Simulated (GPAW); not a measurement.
The system is InAs.

```
In As
1.0
     4.31140    0.00000    0.00000
    -2.15570    3.73378    0.00000
     0.00000    0.00000    7.08879
In As
2 2
Direct
  0.33333 0.66667 0.00059
  0.66667 0.33333 0.50059
  0.33333 0.66667 0.37491
  0.66667 0.33333 0.87491
```

Measurements of this composition are mostly on another form, of space group No. 216.

| Property | Result |
| --- | --- |
| Program | GPAW 26.7.0 |
| Task | relaxation of cell and atoms |
| Functional | BLYP |
| Dispersion | D3 |
| Potentials or basis | PAW data sets generated in the run's folder for this functional |
| Cutoff | 600 eV |
| Basis | pw |
| k mesh | 5 × 5 × 3 |
| Occupations | fermi-dirac, width 0.05 eV |
| Spin | no spin polarisation |

At the start: pressure 2.2 GPa; volume 28.53 Å³/atom.

Task: Where does the relaxation end?

Result: Over 5 steps the energy falls by 8.4 meV/atom and the volume is 29.78 Å³/atom (+4.4 %); space group P6_3mc (No. 186, to 0.05 Å).

Step by step:
```
step  energy change (eV)  largest force (eV/Å)  pressure (GPa)  volume (Å³)
   1              0.0000                0.0557            2.20       114.11
   2             -0.0065                0.0436            1.96       114.59
   3             -0.0334                0.0418            0.13       118.71
   4             -0.0336                0.0351            0.03       118.96
   5             -0.0338                0.0191           -0.03       119.11
```

Final structure:
```
CELL_PARAMETERS angstrom
4.37062 0.00000 0.00000
-2.18531 3.78507 0.00000
0.00000 0.00000 7.19978
ATOMIC_POSITIONS crystal
In 0.33333 0.66667 0.00132
In 0.66667 0.33333 0.50133
As 0.33333 0.66667 0.37416
As 0.66667 0.33333 0.87416
```

The BLYP+D3 cell relaxation behind this (4 atoms in its input) took 1.8 min of wall time on one thread of Arm Neoverse V1. The host was shared with other jobs, which can slow a run.
